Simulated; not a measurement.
# SiGeNH+ (quartet): correlated methods under varied settings, part 2 of 2

Gaussian basis; the settings change from run to run. Earlier steps stand in the parts before.

## 7. CISDT/STO-3G

Contents of in.yaml:

```yaml
crystal:
  periodic: [false, false, false]
  atoms:
    - {symbol: Ge, position_ang: [-0.000006, 0.261120, 2.312170]}
    - {symbol: Si, position_ang: [-0.000010, 0.377396, -1.032021]}
    - {symbol: N, position_ang: [0.000040, 0.221404, 0.601446]}
    - {symbol: H, position_ang: [-0.000024, -0.859920, -1.881595]}
basis:
  gaussian: {orbitals: STO-3G}
total_charge: 1
magnetization: {spin_polarized: false, initial_magnetization: 3}
correlation: {active_space: {ras: {orbitals: [5, 3, 5], electrons: 13, max_holes: 3, max_particles: 3}, fixed_orbitals: true}}
accuracy: high
output: {forces: true}
```

On the command line:

```console
$ dft run in.yaml --threads 1 --pin off --events-out ev --progress --plain --max-ram 2393MiB
```

The program printed:

```text
Functional definition: HF
  name "HF"
  cite "Fock, Z. Phys. 61, 126 (1930) doi:10.1007/BF01340294"
  parent pbe
  exchange = exact_x
  correlation = 0
501 factors; integrals over basis functions are off by at most 5.3e-9 eV
mean field evaluation 1: about -65064.2712 eV, gradient 3.8e1 eV
mean field evaluation 2: about -65064.3314 eV, gradient 3.8e1 eV
mean field evaluation 4: about -65071.1876 eV, gradient 3.5e0 eV
mean field evaluation 8: about -65071.5308 eV, gradient 1.4e-1 eV
mean field evaluation 16: about -65071.5871 eV, gradient 6.7e-1 eV
mean field evaluation 32: about -65070.1874 eV, gradient 1.2e1 eV
mean field evaluation 64: about -65072.5720 eV, gradient 3.1e0 eV
mean field evaluation 96: about -65070.0838 eV, gradient 5.0e0 eV
mean field evaluation 128: about -65072.6715 eV, gradient 1.8e-1 eV
mean field evaluation 160: about -65072.5940 eV, gradient 5.1e-1 eV
mean field evaluation 192: about -65071.5271 eV, gradient 6.1e-2 eV
mean field -65072.67061695 eV, -2391.3765373327 hartree, gradient 2.5e-8 eV, S^2 3.750000; 21 other end points of the search recorded, 0 dependent functions left out
reference -65072.67061695 eV, -2391.3765373327 hartree; 28, 25 occupied and 5, 8 virtual orbitals, 501 factors
state -65075.74240432 eV, -2391.4894234364 hartree
the calculation of the forces begins
mean field evaluation 224: about -65072.6706 eV, gradient 2.5e-8 eV
Total energy: -65075.74240432 eV, -2391.4894234364 hartree
Atom 0 at    -0.000006     0.261120     2.312170 Å, force     0.000095     0.335402    -2.694738 eV/Å
Atom 1 at    -0.000010     0.377396    -1.032021 Å, force    -0.000183     1.107779    -5.047800 eV/Å
Atom 2 at     0.000040     0.221404     0.601446 Å, force     0.000030    -1.712271     6.808996 eV/Å
Atom 3 at    -0.000024    -0.859920    -1.881595 Å, force     0.000058     0.269090     0.933542 eV/Å
Dipole moment:    -0.000009    -0.015451    -0.095615 e Å
```

It took 8 s on 1 thread of Arm Neoverse V1, shared host.

From the report: 81,661 determinants.

## 8. NEVPT4(SD)(5,6)/STO-3G

Contents of in.yaml:

```yaml
crystal:
  periodic: [false, false, false]
  atoms:
    - {symbol: Ge, position_ang: [-0.000006, 0.261120, 2.312170]}
    - {symbol: Si, position_ang: [-0.000010, 0.377396, -1.032021]}
    - {symbol: N, position_ang: [0.000040, 0.221404, 0.601446]}
    - {symbol: H, position_ang: [-0.000024, -0.859920, -1.881595]}
basis:
  gaussian: {orbitals: STO-3G, point_charges: [{charge: -1.00, position_ang: [3.597, 0.871, -0.275]}]}
total_charge: 1
magnetization: {spin_polarized: false, initial_magnetization: 3}
correlation: {method: fic_nevpt4_sd, electrons: outside_noble_gas, active_space: {window: {electrons: 5, orbitals: 6}}}
scf: {lower_state_search: off}
```

The command is unchanged.

The program printed:

```text
Functional definition: HF
  name "HF"
  cite "Fock, Z. Phys. 61, 126 (1930) doi:10.1007/BF01340294"
  parent pbe
  exchange = exact_x
  correlation = 0
these checks for a lower state are left out or cut short: stability, starts, cluster_reference, orbital_swaps, neighbouring_geometries, increment
351 factors; integrals over basis functions are off by at most 2.6e-5 eV
mean field evaluation 1: about -65068.4973 eV, gradient 3.7e1 eV
mean field evaluation 2: about -65068.5338 eV, gradient 3.7e1 eV
mean field evaluation 4: about -65074.8168 eV, gradient 3.2e0 eV
mean field evaluation 8: about -65075.1628 eV, gradient 1.9e0 eV
mean field evaluation 16: about -65076.2770 eV, gradient 2.6e-2 eV
mean field -65076.27700102 eV, -2391.5090695026 hartree, gradient 1.6e-6 eV, S^2 3.750000; 0 other end points of the search recorded, 0 dependent functions left out
reference -65076.27700102 eV, -2391.5090695026 hartree; 28, 25 occupied and 5, 8 virtual orbitals, 351 factors
state -65077.34263062 eV, -2391.5482306683 hartree
state -65077.34263062 eV, -2391.5482306683 hartree; corrected -65079.88366237 eV, -2391.6416118626 hartree
Total energy: -65079.88366237 eV, -2391.6416118626 hartree
Checks for a lower state left out: stability, starts, cluster_reference, orbital_swaps, neighbouring_geometries, increment
```

It took 2 s on 1 thread of Arm Neoverse V1, shared host.

From the report: 90 determinants; active occupations 1.89, 1.01, 1.00, 0.98, 0.12, 0.02.

## 9. CCSDT on UHF/STO-3G

Contents of in.yaml:

```yaml
crystal:
  periodic: [false, false, false]
  atoms:
    - {symbol: Ge, position_ang: [-0.000006, 0.261120, 2.312170]}
    - {symbol: Si, position_ang: [-0.000010, 0.377396, -1.032021]}
    - {symbol: N, position_ang: [0.000040, 0.221404, 0.601446]}
    - {symbol: H, position_ang: [-0.000024, -0.859920, -1.881595]}
basis:
  gaussian: {orbitals: STO-3G, fitting: {mean_field: def2-universal-jkfit}}
total_charge: 1
magnetization: {spin_polarized: true, initial_magnetization: 3}
correlation: {method: ccsdt, electrons: outside_noble_gas}
```

Same command.

The program printed:

```text
Functional definition: HF
  name "HF"
  cite "Fock, Z. Phys. 61, 126 (1930) doi:10.1007/BF01340294"
  parent pbe
  exchange = exact_x
  correlation = 0
489 factors; integrals over basis functions are off by at most 1.6e-2 eV
mean field evaluation 1: about -65064.4387 eV, gradient 2.9e1 eV
mean field evaluation 2: about -65061.5193 eV, gradient 4.2e1 eV
mean field evaluation 4: about -65071.8778 eV, gradient 2.0e0 eV
mean field evaluation 8: about -65072.1266 eV, gradient 1.1e0 eV
mean field evaluation 16: about -65073.0532 eV, gradient 2.7e-6 eV
mean field evaluation 32: about -65070.2126 eV, gradient 4.1e0 eV
mean field evaluation 64: about -65072.1272 eV, gradient 1.4e-5 eV
mean field evaluation 96: about -65068.6993 eV, gradient 2.8e0 eV
mean field evaluation 128: about -65066.0398 eV, gradient 5.1e0 eV
mean field evaluation 160: about -65072.9253 eV, gradient 1.3e-3 eV
mean field evaluation 192: about -65071.0355 eV, gradient 5.2e-1 eV
mean field evaluation 224: about -65070.9227 eV, gradient 4.5e0 eV
mean field evaluation 256: about -65072.9253 eV, gradient 6.4e-3 eV
mean field evaluation 288: about -65071.0332 eV, gradient 5.1e0 eV
mean field evaluation 320: about -65071.1823 eV, gradient 3.9e0 eV
mean field evaluation 352: about -65072.5388 eV, gradient 4.1e-1 eV
mean field evaluation 384: about -65071.5210 eV, gradient 3.9e-2 eV
mean field evaluation 416: about -65071.2423 eV, gradient 1.3e0 eV
mean field evaluation 448: about -65068.7827 eV, gradient 1.1e-3 eV
mean field evaluation 480: about -65068.8479 eV, gradient 3.3e-2 eV
mean field evaluation 512: about -65067.8826 eV, gradient 7.2e0 eV
mean field evaluation 544: about -65069.1901 eV, gradient 8.5e-3 eV
mean field evaluation 576: about -65070.0703 eV, gradient 2.9e-4 eV
mean field -65073.05323410 eV, -2391.3905982536 hartree, gradient 2.7e-6 eV, S^2 4.681347; 13 other end points of the search recorded, 0 dependent functions left out
determinant -65073.05323410 eV, -2391.3905982536 hartree, with singles and doubles -65076.73125111 eV, -2391.5257628857 hartree
determinant -65072.92532478 eV, -2391.3858976727 hartree, with singles and doubles -65076.34381335 eV, -2391.5115248105 hartree
determinant -65072.58812714 eV, -2391.3735058880 hartree, with singles and doubles -65075.89595731 eV, -2391.4950664046 hartree
determinant -65072.16880241 eV, -2391.3580959883 hartree, with singles and doubles -65075.21480052 eV, -2391.4700343544 hartree
determinant -65071.52113244 eV, -2391.3342945562 hartree, with singles and doubles -65074.38931131 eV, -2391.4396981854 hartree
determinant -65070.89221672 eV, -2391.3111823296 hartree, with singles and doubles -65074.48040038 eV, -2391.4430456470 hartree
determinant -65070.07033511 eV, -2391.2809787375 hartree, with singles and doubles -65073.03610859 eV, -2391.3899689028 hartree
determinant -65073.05323410 eV, -2391.3905982536 hartree, with singles and doubles -65076.78954380 eV, -2391.5279051025 hartree
determinant -65072.92532478 eV, -2391.3858976727 hartree, with singles and doubles -65076.55338021 eV, -2391.5192262504 hartree
determinant -65072.12716059 eV, -2391.3565656797 hartree, with singles and doubles -65076.70861034 eV, -2391.5249308526 hartree
determinant -65072.12716059 eV, -2391.3565656797 hartree, with singles and doubles -65076.74086194 eV, -2391.5261160769 hartree
20 core orbitals not correlated, not the lowest: weight in the atoms' cores, before any rotation towards them, 0.554 or more for the frozen orbitals, at most 0.403 for the correlated occupied ones
reference -65073.05323410 eV, -2391.3905982536 hartree; 8, 5 occupied and 5, 8 virtual orbitals, 489 factors
second order -2.29866368 eV of doubles, -0.00000000 eV of singles
cycle   1  -2.65053938 eV  change   -3.5e-1 eV  update   1.1e-1
cycle   2  -3.16432264 eV  change   -5.1e-1 eV  update   7.1e-2
cycle   3  -3.56379186 eV  change   -4.0e-1 eV  update   5.2e-2
cycle   4  -3.73748995 eV  change   -1.7e-1 eV  update   3.0e-2
cycle   5  -3.81260258 eV  change   -7.5e-2 eV  update   1.8e-2
cycle   6  -3.87141802 eV  change   -5.9e-2 eV  update   1.2e-2
cycle   7  -3.88700965 eV  change   -1.6e-2 eV  update   8.4e-3
cycle   8  -3.90018859 eV  change   -1.3e-2 eV  update   6.6e-3
cycle   9  -3.91343783 eV  change   -1.3e-2 eV  update   5.3e-3
cycle  10  -3.91237133 eV  change    1.1e-3 eV  update   4.5e-3
cycle  11  -3.91896196 eV  change   -6.6e-3 eV  update   3.9e-3
cycle  12  -3.92359732 eV  change   -4.6e-3 eV  update   3.3e-3
cycle  13  -3.93156987 eV  change   -8.0e-3 eV  update   2.6e-3
cycle  14  -3.93834502 eV  change   -6.8e-3 eV  update   1.9e-3
cycle  15  -3.93890209 eV  change   -5.6e-4 eV  update   1.2e-3
cycle  16  -3.93819014 eV  change    7.1e-4 eV  update   7.4e-4
cycle  17  -3.93690670 eV  change    1.3e-3 eV  update   4.4e-4
cycle  18  -3.93581667 eV  change    1.1e-3 eV  update   3.0e-4
cycle  19  -3.93516658 eV  change    6.5e-4 eV  update   1.9e-4
cycle  20  -3.93463144 eV  change    5.4e-4 eV  update   1.3e-4
cycle  21  -3.93423998 eV  change    3.9e-4 eV  update   8.8e-5
cycle  22  -3.93410682 eV  change    1.3e-4 eV  update   5.1e-5
cycle  23  -3.93405552 eV  change    5.1e-5 eV  update   3.0e-5
cycle  24  -3.93402209 eV  change    3.3e-5 eV  update   1.8e-5
cycle  25  -3.93397968 eV  change    4.2e-5 eV  update   1.2e-5
cycle  26  -3.93395287 eV  change    2.7e-5 eV  update   7.5e-6
cycle  27  -3.93393231 eV  change    2.1e-5 eV  update   4.7e-6
cycle  28  -3.93392406 eV  change    8.3e-6 eV  update   2.5e-6
cycle  29  -3.93392543 eV  change   -1.4e-6 eV  update   1.3e-6
cycle  30  -3.93392648 eV  change   -1.0e-6 eV  update   7.7e-7
cycle  31  -3.93392730 eV  change   -8.3e-7 eV  update   3.6e-7
cycle  32  -3.93392787 eV  change   -5.7e-7 eV  update   2.6e-7
cycle  33  -3.93392873 eV  change   -8.6e-7 eV  update   1.8e-7
Total energy: -65076.98716283 eV, -2391.5351674679 hartree
```

Run time: 12 s. Hardware: 1 thread of Arm Neoverse V1, shared host.

From the report: ⟨S²⟩ of the determinant 4.681 (pure quartet: 3.75); correlation -3.9339 eV; T1 0.090; largest double amplitude 0.13. The determinant of CCSDT (⟨S²⟩ 4.68) is far from a pure spin state, so its energy mixes those of several spin states; high orders of coupled cluster remove much of that, low ones don't.

## 10. HF (UHF)/6-31G

in.yaml, as its differences from that of step 9:

```diff
@@ -8,5 +8,7 @@
 basis:
-  gaussian: {orbitals: STO-3G, fitting: {mean_field: def2-universal-jkfit}}
+  gaussian: {orbitals: 6-31G}
 total_charge: 1
 magnetization: {spin_polarized: true, initial_magnetization: 3}
-correlation: {method: ccsdt, electrons: outside_noble_gas}
+hamiltonian: {xc: hf}
+accuracy: high
+output: {forces: true, orbitals: {seedname: orbitals}}
```

Same command.

The program printed:

```text
Functional definition: HF
  name "HF"
  cite "Fock, Z. Phys. 61, 126 (1930) doi:10.1007/BF01340294"
  parent pbe
  exchange = exact_x
  correlation = 0
995 factors; integrals over basis functions are off by at most 4.4e-9 eV
mean field evaluation 1: about -65798.9450 eV, gradient 4.6e1 eV
mean field evaluation 2: about -65799.0907 eV, gradient 4.6e1 eV
mean field evaluation 4: about -65810.3836 eV, gradient 5.2e0 eV
mean field evaluation 8: about -65811.3057 eV, gradient 7.2e-1 eV
mean field evaluation 16: about -65811.4566 eV, gradient 3.9e-1 eV
mean field evaluation 32: about -65811.4968 eV, gradient 1.9e-8 eV
mean field evaluation 64: about -65811.3313 eV, gradient 9.9e-1 eV
mean field evaluation 96: about -65811.4762 eV, gradient 2.7e-1 eV
mean field evaluation 128: about -65811.4912 eV, gradient 1.7e-1 eV
mean field evaluation 160: about -65811.8899 eV, gradient 4.4e-2 eV
mean field evaluation 192: about -65808.9167 eV, gradient 1.1e1 eV
mean field evaluation 224: about -65811.6303 eV, gradient 2.6e0 eV
mean field evaluation 256: about -65811.7919 eV, gradient 1.8e-1 eV
mean field evaluation 288: about -65806.6260 eV, gradient 1.9e1 eV
mean field evaluation 320: about -65806.2570 eV, gradient 1.5e1 eV
mean field evaluation 352: about -65805.6240 eV, gradient 1.7e0 eV
mean field evaluation 384: about -65811.3159 eV, gradient 1.3e0 eV
mean field evaluation 416: about -65811.8473 eV, gradient 9.9e-2 eV
mean field evaluation 448: about -65811.7899 eV, gradient 2.4e-1 eV
mean field evaluation 480: about -65811.8744 eV, gradient 3.0e-1 eV
mean field evaluation 512: about -65806.6392 eV, gradient 1.3e1 eV
mean field evaluation 544: about -65811.7844 eV, gradient 4.8e-1 eV
mean field evaluation 576: about -65798.9464 eV, gradient 4.6e1 eV
mean field evaluation 608: about -65811.4968 eV, gradient 1.8e-3 eV
mean field evaluation 640: about -65810.5870 eV, gradient 9.4e-2 eV
mean field -65811.89032875 eV, -2418.5423606802 hartree, gradient 2.1e-8 eV, S^2 3.771739; 7 other end points of the search recorded, 0 dependent functions left out
the calculation of the forces begins
reference -65811.89032875 eV, -2418.5423606802 hartree; 28, 25 occupied and 25, 28 virtual orbitals, 995 factors
Total energy: -65811.89032875 eV, -2418.5423606802 hartree
Atom 0 at    -0.000006     0.261120     2.312170 Å, force     0.000009    -0.091270     3.242962 eV/Å
Atom 1 at    -0.000010     0.377396    -1.032021 Å, force    -0.000103     0.605530    -6.487087 eV/Å
Atom 2 at     0.000040     0.221404     0.601446 Å, force     0.000079    -0.608144     2.786137 eV/Å
Atom 3 at    -0.000024    -0.859920    -1.881595 Å, force     0.000015     0.093885     0.457988 eV/Å
Dipole moment:    -0.000025     0.018235     0.045120 e Å
```

Run time: 12 s. Hardware: 1 thread of Arm Neoverse V1, shared host.

From the report: ⟨S²⟩ of the determinant 3.772 (pure quartet: 3.75).

## 11. All runs side by side

 † marks a result that the program doubts.

```csv
level,correlated,functions,energy (eV),time
HF (UHF)/cc-pVDZ,,64,-65821.9412,19 s
MP2 on UHF/cc-pVDZ,valence,64,-65828.9677,18 s
MP2 on ROHF/6-31G,outside noble gas,53,-65815.8638,15 s
CCSD on ROHF/def2-SVP †,outside noble gas,69,-65819.5931,50 s
BCCD(T) on UHF/cc-pVDZ,outside noble gas,64,-65830.1002,71 s
CISDT/STO-3G,outside noble gas,33,-65075.7424,8 s
"NEVPT4(SD)(5,6)/STO-3G (beside a point charge)",outside noble gas,33,-65079.8837,2 s
CCSDT on UHF/STO-3G,outside noble gas,33,-65076.9872,12 s
HF (UHF)/6-31G,,53,-65811.8903,12 s
```

## 12. Results

This closing draws on all 2 parts.

| quantity | value |
| --- | --- |
| runs | 9 |
| quickest | NEVPT4(SD)(5,6)/STO-3G (beside a point charge), 2 s |
| slowest | BCCD(T) on UHF/cc-pVDZ, 71 s |

In words: Total energies in different bases, with other cores or another treatment of relativity can't be set against each other. «valence» and «outside noble gas» are the program's key words; the logs give how many orbitals each freezes, and for Ga to Kr the 3d shell needn't follow the word's plain sense. BCCD(T) on UHF/cc-pVDZ took 35 times as long as NEVPT4(SD)(5,6)/STO-3G (beside a point charge); the jobs differ in more than the method.
